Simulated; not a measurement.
# NaAs+ (doublet): wave-function methods side by side, cc-pVDZ, part 2 of 2

Gaussian basis; cc-pVDZ, core rule «outside noble gas», up to 19 orbitals frozen. The steps go on from the part before.

## Step 7: CCSDT(Q) on ROHF

in.yaml reads:

```yaml
crystal:
  periodic: [false, false, false]
  atoms:
    - {symbol: As, position_ang: [0.000000, 0.000000, 0.000000]}
    - {symbol: Na, position_ang: [0.000000, 0.000000, 2.716500]}
basis:
  gaussian: {orbitals: cc-pVDZ}
total_charge: 1
magnetization: {spin_polarized: false, initial_magnetization: 1}
correlation: {method: ccsdt_q, electrons: outside_noble_gas}
```

Launch:

```
> dft run in.yaml --threads 1 --pin off --events-out ev --progress --plain --max-ram 2393MiB
```

Log (excerpt; [...] marks lines left out):

```text
Functional definition: HF
  name "HF"
  cite "Fock, Z. Phys. 61, 126 (1930) doi:10.1007/BF01340294"
  parent pbe
[...]
844 factors; integrals over basis functions are off by at most 1.4e-7 eV
[...]
mean field -65192.25835853 eV, -2395.7713057763 hartree, gradient 7.2e-6 eV, S^2 0.750000; 12 other end points of the search recorded, 0 dependent functions left out
[...]
determinant -65192.25835853 eV, -2395.7713057763 hartree, with singles and doubles -65194.56899053 eV, -2395.8562199361 hartree
determinant -65191.63746573 eV, -2395.7484883868 hartree, with singles and doubles -65193.95924021 eV, -2395.8338120251 hartree
determinant -65191.05397031 eV, -2395.7270453255 hartree, with singles and doubles -65192.30006564 eV, -2395.7728384840 hartree
unrestricted determinant -65193.26593234 eV, -2395.8083334307 hartree, S^2 1.7369
19 core orbitals not correlated: weight in the atoms' cores, before any rotation towards them, 1.000 or more for the frozen orbitals, at most 0.000 for the correlated occupied ones
reference -65192.25835853 eV, -2395.7713057763 hartree; 3, 2 occupied and 23, 24 virtual orbitals, 844 factors
second order -1.67339265 eV of doubles, -0.05855145 eV of singles
cycle   1  -2.10660060 eV  change   -3.7e-1 eV  update   5.8e-2
[...]
cycle  23  -2.41243036 eV  change   -1.1e-7 eV  update   1.4e-7
perturbative correction -0.00472477 eV, -0.0001736320 hartree
Total energy: -65194.67551366 eV, -2395.8601345888 hartree
```

Run time: 9.5 s. Hardware: 1 thread of Arm Neoverse V1, shared host.

From the report: correlation -2.4172 eV; T1 0.017; largest double amplitude 0.33.

## Step 8: CCSDT(Q) on UHF

in.yaml, as its differences from that of step 7:

```diff
@@ -8,3 +8,3 @@
 total_charge: 1
-magnetization: {spin_polarized: false, initial_magnetization: 1}
+magnetization: {spin_polarized: true, initial_magnetization: 1}
 correlation: {method: ccsdt_q, electrons: outside_noble_gas}
```

Same command.

Log (excerpt; [...] marks lines left out):

```text
Functional definition: HF
  name "HF"
  cite "Fock, Z. Phys. 61, 126 (1930) doi:10.1007/BF01340294"
  parent pbe
[...]
844 factors; integrals over basis functions are off by at most 1.4e-7 eV
[...]
mean field -65193.26593234 eV, -2395.8083334307 hartree, gradient 6.5e-7 eV, S^2 1.736853; 18 other end points of the search recorded, 0 dependent functions left out
determinant -65193.26593234 eV, -2395.8083334307 hartree, with singles and doubles -65195.22298808 eV, -2395.8802539026 hartree
determinant -65193.17607059 eV, -2395.8050310721 hartree, with singles and doubles -65195.21935019 eV, -2395.8801202127 hartree
determinant -65193.16531604 eV, -2395.8046358500 hartree, with singles and doubles -65195.22035115 eV, -2395.8801569972 hartree
determinant -65191.72777447 eV, -2395.7518071717 hartree, with singles and doubles -65194.05008407 eV, -2395.8371504753 hartree
determinant -65193.26593234 eV, -2395.8083334307 hartree, with singles and doubles -65195.28985057 eV, -2395.8827110538 hartree
determinant -65193.17607059 eV, -2395.8050310721 hartree, with singles and doubles -65195.25492284 eV, -2395.8814274835 hartree
determinant -65193.16531604 eV, -2395.8046358500 hartree, with singles and doubles -65195.25471474 eV, -2395.8814198358 hartree
19 core orbitals not correlated: weight in the atoms' cores, before any rotation towards them, 1.000 or more for the frozen orbitals, at most 0.000 for the correlated occupied ones
reference -65193.16531604 eV, -2395.8046358500 hartree; 3, 2 occupied and 23, 24 virtual orbitals, 844 factors
second order -1.28631512 eV of doubles, -0.00000000 eV of singles
cycle   1  -1.62498126 eV  change   -3.4e-1 eV  update   5.9e-2
[...]
perturbative correction -0.00648370 eV, -0.0002382714 hartree
the amplitudes ended above the screening CCSD energy; trying again from the screening CCSD amplitudes
[...]
cycle  22  -2.73812016 eV  change    5.4e-7 eV  update   4.7e-7
WARN: the amplitudes ended 0.920 eV above the screening CCSD of this reference; a lower solution may exist
WARN: in the space of 8 natural orbitals, full CI finds another state of this spin 0.214 eV below this run's state, or below the method's energy where it doesn't find this run's state
Total energy: -65194.34076598 eV, -2395.8478328384 hartree
```

It took 21 s on 1 thread of Arm Neoverse V1, shared host.

From the report: ⟨S²⟩ of the determinant 1.777 (pure doublet: 0.75); correlation -1.1754 eV; T1 0.014; largest double amplitude 0.48. The determinant of CCSDT(Q) (⟨S²⟩ 1.78) is far from a pure spin state, so its energy mixes those of several spin states; high orders of coupled cluster remove much of that, low ones don't. The report marks this result as in doubt.

## Step 9: CISDTQ

in.yaml reads:

```yaml
crystal:
  periodic: [false, false, false]
  atoms:
    - {symbol: As, position_ang: [0.000000, 0.000000, 0.000000]}
    - {symbol: Na, position_ang: [0.000000, 0.000000, 2.716500]}
basis:
  gaussian: {orbitals: cc-pVDZ}
total_charge: 1
magnetization: {spin_polarized: false, initial_magnetization: 1}
correlation: {active_space: {ras: {orbitals: [2, 1, 23], electrons: 5, max_holes: 4, max_particles: 4}, fixed_orbitals: true}}
```

Launched as before.

Log:

```text
Functional definition: HF
  name "HF"
  cite "Fock, Z. Phys. 61, 126 (1930) doi:10.1007/BF01340294"
  parent pbe
  exchange = exact_x
  correlation = 0
496 factors; integrals over basis functions are off by at most 3.2e-4 eV
mean field evaluation 1: about -65192.0684 eV, gradient 7.9e0 eV
mean field evaluation 2: about -65192.0779 eV, gradient 7.9e0 eV
mean field evaluation 4: about -65192.2576 eV, gradient 2.9e-1 eV
mean field evaluation 8: about -65192.2583 eV, gradient 1.2e-3 eV
mean field evaluation 16: about -65192.2583 eV, gradient 5.1e-7 eV
mean field evaluation 32: about -65191.6374 eV, gradient 4.1e-6 eV
mean field evaluation 64: about -65191.6374 eV, gradient 8.1e-5 eV
mean field -65192.25826302 eV, -2395.7713022661 hartree, gradient 8.4e-6 eV, S^2 0.750000; 11 other end points of the search recorded, 0 dependent functions left out
reference -65192.25826302 eV, -2395.7713022661 hartree; 22, 21 occupied and 23, 24 virtual orbitals, 496 factors
state -65194.67505164 eV, -2395.8601176098 hartree
Total energy: -65194.67505164 eV, -2395.8601176098 hartree
```

Run time: 3.6 s. Hardware: 1 thread of Arm Neoverse V1, shared host.

From the report: 99,419 determinants.

## Step 10: Full CI

in.yaml, as its differences from that of step 9:

```diff
@@ -9,2 +9,2 @@
 magnetization: {spin_polarized: false, initial_magnetization: 1}
-correlation: {active_space: {ras: {orbitals: [2, 1, 23], electrons: 5, max_holes: 4, max_particles: 4}, fixed_orbitals: true}}
+correlation: {method: fci, electrons: outside_noble_gas}
```

The command is unchanged.

Log (excerpt; [...] marks lines left out):

```text
Functional definition: HF
  name "HF"
  cite "Fock, Z. Phys. 61, 126 (1930) doi:10.1007/BF01340294"
  parent pbe
[...]
844 factors; integrals over basis functions are off by at most 1.4e-7 eV
[...]
mean field -65192.25835853 eV, -2395.7713057763 hartree, gradient 7.2e-6 eV, S^2 0.750000; 11 other end points of the search recorded, 0 dependent functions left out
[...]
determinant -65192.25835853 eV, -2395.7713057763 hartree, with singles and doubles -65194.56112430 eV, -2395.8559308573 hartree
determinant -65191.63746573 eV, -2395.7484883868 hartree, with singles and doubles -65193.95842509 eV, -2395.8337820699 hartree
unrestricted determinant -65193.26593234 eV, -2395.8083334307 hartree, S^2 1.7369
19 core orbitals not correlated: weight in the atoms' cores, before any rotation towards them, 1.000 or more for the frozen orbitals, at most 0.000 for the correlated occupied ones
reference -65192.25835853 eV, -2395.7713057763 hartree; 3, 2 occupied and 23, 24 virtual orbitals, 844 factors
state -65194.67645245 eV, -2395.8601690888 hartree
Total energy: -65194.67645245 eV, -2395.8601690888 hartree
```

Run time: 5.5 s. Hardware: 1 thread of Arm Neoverse V1, shared host.

From the report: 211,184 determinants, symmetry B1.

## Step 11: Natural occupations

Natural occupations of the FCI state about the gap (report; correlated orbitals 1 to 10): 1.946, 1.749, 0.990, 0.232, 0.018, 0.015, 0.013, 0.010, 0.007, 0.005. The count of effectively unpaired electrons, Σ n²(2 − n)², is 1.38; a single determinant of this spin has 1.

## Step 12: The ladder

The yardstick is full CI for this spin, exact in this basis with these frozen cores. Rows without a time are mean-field rows or come out of runs for another level: lower rungs of the coupled-cluster runs, or the Hartree-Fock search.

Differences are taken before rounding.

```tsv
method	energy from the lowest ROHF (kcal/mol)	from FCI (kcal/mol)	time
ROHF	0.00	+55.76	
RMP2	-39.94	+15.83	
UMP2	-50.58	+5.19	
CISD	-51.78	+3.99	2 s
RCCSD	-53.54	+2.22	
UCCSD	-69.10	-13.33	
RCCSD(T)	-54.92	+0.85	5.5 s
UCCSD(T)	-75.95	-20.19	11 s
BCCD(T)	-54.90	+0.87	5.5 s
RCCSDT	-55.63	+0.13	
UCCSDT	-47.87	+7.89	
CISDTQ	-55.73	+0.03	3.6 s
RCCSDT(Q)	-55.74	+0.02	9.5 s
UCCSDT(Q)	-48.02	+7.74	21 s
FCI	-55.76	0	5.5 s
```

Among the levels timed on like hardware and quicker than the yardstick, those that no quicker one beats, quickest first: CISD (2 s, +3.99 kcal/mol); CISDTQ (3.6 s, +0.03 kcal/mol).

Left out of the table: UHF (another determinant or state than the rows shown).

The program flags UCCSD(T), UCCSDT(Q) as in doubt (see the logs), so read those rows with care; the flags are large difference, lower state, over screen.

## Step 13: Results

The summary covers parts 1 to 2.

| quantity | value |
| --- | --- |
| FCI from the ROHF energy | -2.4182 eV |
| RMP2 from FCI | +15.83 kcal/mol |
| UMP2 from FCI | +5.19 kcal/mol |
| RCCSD from FCI | +2.22 kcal/mol |
| RCCSD(T) from FCI | +0.85 kcal/mol |
| UCCSD(T) from FCI | -20.19 kcal/mol |
| RCCSDT(Q) from FCI | +0.02 kcal/mol |
| UCCSDT(Q) from FCI | +7.74 kcal/mol |
| levels within 1 kcal/mol (43 meV) | RCCSD(T), BCCD(T), RCCSDT, CISDTQ, RCCSDT(Q) |
| T1 diagnostic | 0.017 |
| effectively unpaired electrons | 1.38 |

**Reading.** RCCSD(T) misses by +0.85 kcal/mol, 1.5 % of the correlation energy. CCSD(T) misses by +0.85 kcal/mol on the restricted determinant and by -20.19 kcal/mol on the unrestricted one; the two need not hold the same state or core. The occupations show static correlation (1.38 effectively unpaired electrons where one determinant has 1). Coupled cluster took another determinant than the lowest Hartree-Fock one. These misses are within one basis, not against nature; the frozen cores of restricted and unrestricted runs differ, which can shift their rows.

Levels on UHF freeze UHF's core orbitals, full CI those of ROHF, so the U rows can settle a little off it for that reason alone.

The restricted and unrestricted ladders end 0.33 eV apart at CCSDT(Q), which points to two states or an unsound top rung; rows of one don't measure the error of the other.

With open shells the CI space here admits some higher excitations, so it is larger than plain CISD.

For cost: CISDTQ gets within 0.03 kcal/mol in 3.6 s, where FCI took 5.5 s; the quickest level in the cost chart, CISD, takes 2 s and misses by 3.99 kcal/mol.
